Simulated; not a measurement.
# BP: a line through an energy map, part 2 of 2

One line of a two-coordinate grid on BP (P6_3mc, No. 186; 4 atoms in the cell): strain +e along z and -e/2 along x and y is varied, at amplitude of mode 4 (215 cm⁻¹) = −0.139 Å.

DFT PBE, scalar-relativistic, plane waves, PAW. The steps go on from the part before.

## (8) Grid point (−0.139 Å, 2.33 %)

input.yaml reads:

```yaml
crystal:
  lattice:
    - [3.1624815703, 0.0, 0.0]
    - [-1.5812407851, 2.7387893789, 0.0]
    - [0.0, 0.0, 5.429187525]
  atoms:
    - { symbol: B, position: [0.6258837339, 0.3333333333, 0.5003782292] }
    - { symbol: B, position: [0.3741162661, 0.6666666667, 0.0003782292] }
    - { symbol: P, position: [0.7100136845, 0.3333333333, 0.8746217708] }
    - { symbol: P, position: [0.2899863155, 0.6666666667, 0.3746217708] }
basis:
  ecutwfc: 520.0
kpoints:
  mp_grid: { grid: [12, 12, 6] }
hamiltonian:
  xc: pbe
  pseudopotentials: { kind: paw }
scf:
  occupations: { method: gaussian, width: 0.05 }
output:
  forces: true
  stress: true
  eigenvalues: true
```

Command:

```sh
dft run input.yaml --threads 1 --pin off --max-ram 2048MiB --backend cpu --events-out ev --progress --plain --runs-dir out
```

What it wrote, shortened:

```text
Warning: RAYON_NUM_THREADS=1 ignored (pool sized by the plan → 1); use --threads N
[...]
Pseudopotentials: kind: paw
Pseudopotential: B, paw, valence charge 3, recommended cutoff 420 eV (normal), B.paw
Pseudopotential: P, paw, valence charge 5, recommended cutoff 420 eV (normal), P.paw
Functional definition: PBE
[...]
Crystal: 4 atoms, lattice volume = 47.024 Å³
Basis set: ecut = 520 eV, 1275 PW (Γ), exchange–correlation on 48×48×90 points (8 copies of the dense FFT grid, shifted against one another)
Bands: 12, of which v1, the nominal top of the filled ones, is band 8 counted from 1 (7 counted from 0)
Symmetry: 2 space group operations
Space group: P21 (ITA 4), of the structure as read, at distance tolerance 3.6e-5 Å
k-points: 296 of 864 (time reversal used)
[...]
SCF iter   1: F=—  HF=-1824.662631 eV  |F-HF|=—  |Δ(HF+E_count)|=         —  Δρ=1.84e-3  dr2=1.03e-3  ethr=1.77e-3  ⟨swp⟩=6.2  Hψ=26243  notcnv=0
[...]
SCF iter   6: F=-1824.663298 eV  HF=-1824.663298 eV  |F-HF|=2.87e-10  |Δ(HF+E_count)|=   1.31e-8  Δρ=1.27e-6  dr2=6.11e-10  ethr=1.27e-10  ⟨swp⟩=3.2  Hψ=18028  notcnv=0
[...]
SCF converged after 6 iterations
Free energy (F): -1824.663298 eV
[...]
E sigma→0 (E₀):  -1824.663298 eV
Fermi energy:    9.937054 eV
[...]
--- Forces (eV/Å), atoms counted from 1 ---
  atom   1  B      0.27852071    -0.01591702     0.24900099
  atom   2  B     -0.27852071     0.01591702     0.24900099
  atom   3  P     -0.75869845    -0.02232684    -0.24899400
  atom   4  P      0.75869845     0.02232684    -0.24899400
[...]
--- Stress (GPa, compression-positive) ---
        4.467452       0.535876       0.000000
        0.535876       5.602974       0.000000
        0.000000       0.000000     -10.228333
  P = ⅓ Tr σ = -0.0526 GPa (-0.526 kbar)
--- Band table (eV; the first three rows and the last of 296) ---
  k-point 0: bands = ["-6.2394", "-3.3329", "0.2388", "7.6034", "7.7380", "9.0748", "9.2235", "9.4616", "11.9549", "12.4534", "12.7002", "13.3902"]
[...]
```

Wall time 44 s (1 thread of Arm Neoverse N1, shared host); peak memory 0.53 GiB.

That is 0.19 eV from the zero.

## (9) Variant: occupations.method methfessel_paxton, occupations.width 0.005

input.yaml: that of step 8 with these lines changed.

```diff
@@ -18,6 +18,6 @@
 scf:
-  occupations: { method: gaussian, width: 0.05 }
+  occupations: { method: methfessel_paxton, width: 0.005 }
 output:
   forces: true
+  eigenvalues: true
   stress: true
-  eigenvalues: true
```

Command:

```sh
dft run input.yaml --threads 1 --pin off --max-ram 2048MiB --backend cpu --events-out ev --progress --plain --runs-dir out
```

What it wrote, shortened:

```text
Warning: RAYON_NUM_THREADS=1 ignored (pool sized by the plan → 1); use --threads N
[...]
Pseudopotentials: kind: paw
Pseudopotential: B, paw, valence charge 3, recommended cutoff 420 eV (normal), B.paw
Pseudopotential: P, paw, valence charge 5, recommended cutoff 420 eV (normal), P.paw
Functional definition: PBE
[...]
Crystal: 4 atoms, lattice volume = 47.024 Å³
Basis set: ecut = 520 eV, 1275 PW (Γ), exchange–correlation on 48×48×90 points (8 copies of the dense FFT grid, shifted against one another)
Bands: 12, of which v1, the nominal top of the filled ones, is band 8 counted from 1 (7 counted from 0)
Symmetry: 2 space group operations
Space group: P21 (ITA 4), of the structure as read, at distance tolerance 3.6e-5 Å
k-points: 296 of 864 (time reversal used)
[...]
SCF iter   1: F=—  HF=-1824.662663 eV  |F-HF|=—  |Δ(HF+E_count)|=         —  Δρ=1.83e-3  dr2=1.03e-3  ethr=1.77e-3  ⟨swp⟩=6.4  Hψ=26573  notcnv=0
[...]
Free energy (F): -1824.663298 eV
[...]
E sigma→0 (E₀):  -1824.663298 eV
Fermi energy:    9.937923 eV
Step filling:    the computed levels leave a gap of 0.9527 eV = 190.5 smearing widths at the electron count; against every level under it full and every level over it empty, smearing changes F+E_penalty+E_count by +0.00e0 meV and its σ→0 estimate by +0.00e0 meV
[...]
--- Forces (eV/Å), atoms counted from 1 ---
  atom   1  B      0.27853548    -0.01591343     0.24898744
  atom   2  B     -0.27853548     0.01591343     0.24898744
  atom   3  P     -0.75870000    -0.02232575    -0.24897734
  atom   4  P      0.75870000     0.02232575    -0.24897734
[...]
--- Stress (GPa, compression-positive) ---
        4.466909       0.535733       0.000000
        0.535733       5.602494       0.000000
        0.000000       0.000000     -10.228610
  P = ⅓ Tr σ = -0.0531 GPa (-0.531 kbar)
--- Band table (eV; the first three rows and the last of 296) ---
  k-point 0: bands = ["-6.2394", "-3.3329", "0.2387", "7.6034", "7.7380", "9.0748", "9.2234", "9.4616", "11.9549", "12.4534", "12.7002", "13.3902"]
[...]
```

Run time: 42 s. Hardware: 1 thread of Arm Neoverse N1, shared host; peak memory 0.53 GiB.

```
    run     ending       energy change  pressure (GPa)  gap (eV)  force (eV/Å)  cycles  time
 step 8  converged                   0            -0.1      0.95          0.80       6  44 s
variant  converged  0.0 meV/atom (σ→0)            -0.1      0.95          0.80       5  42 s
```

The changed input (smearing) leaves the energy the same to the digits printed. Cost: 5 SCF cycles against 6.

## (10) The run at (−0.139 Å, 4.67 %)

input.yaml: that of step 8 with these lines changed.

```diff
@@ -2,5 +2,5 @@
   lattice:
-    - [3.1624815703, 0.0, 0.0]
-    - [-1.5812407851, 2.7387893789, 0.0]
-    - [0.0, 0.0, 5.429187525]
+    - [3.1250443928, 0.0, 0.0]
+    - [-1.5625221964, 2.7063678321, 0.0]
+    - [0.0, 0.0, 5.5533378114]
   atoms:
```

Command:

```sh
dft run input.yaml --threads 1 --pin off --max-ram 2048MiB --backend cpu --events-out ev --progress --plain --runs-dir out
```

What it wrote, shortened:

```text
[...]
SCF converged after 6 iterations
Free energy (F): -1824.514463 eV
[...]
E sigma→0 (E₀):  -1824.514463 eV
Fermi energy:    9.953051 eV
[...]
--- Forces (eV/Å), atoms counted from 1 ---
  atom   1  B      0.28134550    -0.01425752     0.34782388
  atom   2  B     -0.28134550     0.01425752     0.34782388
  atom   3  P     -0.75985997    -0.01828768    -0.34781332
  atom   4  P      0.75985997     0.01828768    -0.34781332
[...]
--- Stress (GPa, compression-positive) ---
       10.063656       0.585316       0.000000
        0.585316      11.154757       0.000000
        0.000000       0.000000     -18.034752
  P = ⅓ Tr σ = 1.0612 GPa (10.612 kbar)
--- Band table (eV; the first three rows and the last of 296) ---
  k-point 0: bands = ["-6.2510", "-3.6179", "0.2664", "7.8607", "7.9841", "8.9543", "9.2910", "9.5090", "11.2892", "12.7419", "12.9758", "13.8973"]
[...]
```

Wall time 43 s (1 thread of Arm Neoverse N1, shared host); peak memory 0.53 GiB.

That is 0.34 eV from the zero.

## (11) Grid point (−0.139 Å, 7.00 %)

input.yaml: that of step 10 with these lines changed.

```diff
@@ -2,5 +2,5 @@
   lattice:
-    - [3.1250443928, 0.0, 0.0]
-    - [-1.5625221964, 2.7063678321, 0.0]
-    - [0.0, 0.0, 5.5533378114]
+    - [3.0877672032, 0.0, 0.0]
+    - [-1.5438836016, 2.674084839, 0.0]
+    - [0.0, 0.0, 5.6769575411]
   atoms:
```

Command:

```sh
dft run input.yaml --threads 1 --pin off --max-ram 2048MiB --backend cpu --events-out ev --progress --plain --runs-dir out
```

What it wrote, shortened:

```text
Warning: RAYON_NUM_THREADS=1 ignored (pool sized by the plan → 1); use --threads N
[...]
Pseudopotentials: kind: paw
Pseudopotential: B, paw, valence charge 3, recommended cutoff 420 eV (normal), B.paw
Pseudopotential: P, paw, valence charge 5, recommended cutoff 420 eV (normal), P.paw
Functional definition: PBE
[...]
Crystal: 4 atoms, lattice volume = 46.874 Å³
Basis set: ecut = 520 eV, 1269 PW (Γ), exchange–correlation on 48×48×90 points (8 copies of the dense FFT grid, shifted against one another)
Bands: 12, of which v1, the nominal top of the filled ones, is band 8 counted from 1 (7 counted from 0)
Symmetry: 2 space group operations
Space group: P21 (ITA 4), of the structure as read, at distance tolerance 3.6e-5 Å
k-points: 296 of 864 (time reversal used)
[...]
SCF iter   1: F=—  HF=-1824.280606 eV  |F-HF|=—  |Δ(HF+E_count)|=         —  Δρ=2.06e-3  dr2=1.50e-3  ethr=1.77e-3  ⟨swp⟩=6.2  Hψ=26218  notcnv=0
[...]
SCF iter   6: F=-1824.281421 eV  HF=-1824.281421 eV  |F-HF|=3.97e-10  |Δ(HF+E_count)|=   1.81e-8  Δρ=1.03e-6  dr2=3.06e-10  ethr=5.53e-11  ⟨swp⟩=3.2  Hψ=18182  notcnv=0
[...]
SCF converged after 6 iterations
Free energy (F): -1824.281421 eV
[...]
E sigma→0 (E₀):  -1824.281421 eV
Fermi energy:    9.988892 eV
[...]
--- Forces (eV/Å), atoms counted from 1 ---
  atom   1  B      0.27366596    -0.01315677     0.38892464
  atom   2  B     -0.27366596     0.01315677     0.38892464
  atom   3  P     -0.75183387    -0.01542065    -0.38891372
  atom   4  P      0.75183387     0.01542065    -0.38891372
[...]
--- Stress (GPa, compression-positive) ---
       15.946581       0.648629       0.000000
        0.648629      16.978615       0.000000
        0.000000       0.000000     -24.621834
  P = ⅓ Tr σ = 2.7678 GPa (27.678 kbar)
--- Band table (eV; the first three rows and the last of 296) ---
  k-point 0: bands = ["-6.2680", "-3.8864", "0.2964", "8.1250", "8.2383", "8.8086", "9.3828", "9.5854", "10.6527", "13.0399", "13.2615", "14.4181"]
[...]
```

Run time: 40 s. Hardware: 1 thread of Arm Neoverse N1, shared host; peak memory 0.53 GiB.

That is 0.57 eV from the zero.

## (12) What came out

What follows sums up all 2 parts.

```
strain +e along z and -e/2 along x and y (%)  step  energy (eV)  slope (eV per %)  pressure (GPa)  band gap on the k-mesh (eV)  largest force on an atom (eV/Å)
                                       −7.00     3         0.63             −0.15            2.67                         0.48                             1.17
                                       −4.67     4         0.34             −0.10            0.77                         0.75                             0.85
                                       −2.33     6         0.18             −0.04           −0.26                         1.00                             0.74
                                        0.00     7         0.14              0.00           −0.51                         1.00                             0.75
                                        2.33     8         0.19              0.04           −0.05                         0.95                             0.80
                                        4.67    10         0.34              0.08            1.06                         0.89                             0.84
                                        7.00    11         0.57              0.12            2.77                         0.81                             0.85
```

Energies count from the relaxed high-symmetry cell. Slopes come from the forces (and the stress, where the cell changes), not from differences of energies.

```
                                                                                            run        outcome
             step 5, run with xc_grid 3, spin_polarized true, ecutwfc left out (against step 4)  +0.9 meV/atom
step 9, run with occupations.method methfessel_paxton, occupations.width 0.005 (against step 8)   0.0 meV/atom
```

**Reading.** The lowest point of the line is at 0.00 %, 0.14 eV from the zero. A fit to energies and slopes at the lowest point and its two neighbours puts the minimum at −0.140 %, with a curvature of about 0.019 eV per %². The highest point computed, at −7.00 %, lies 0.50 eV above the lowest. This is one cut through a surface in two coordinates; the map's lowest point lies off it. With the other coordinates free, the energies away from the reference would be the same or lower.

The gaps are Kohn-Sham values of a semilocal functional, not quasiparticle or optical gaps. Such gaps usually fall short of the measured ones.
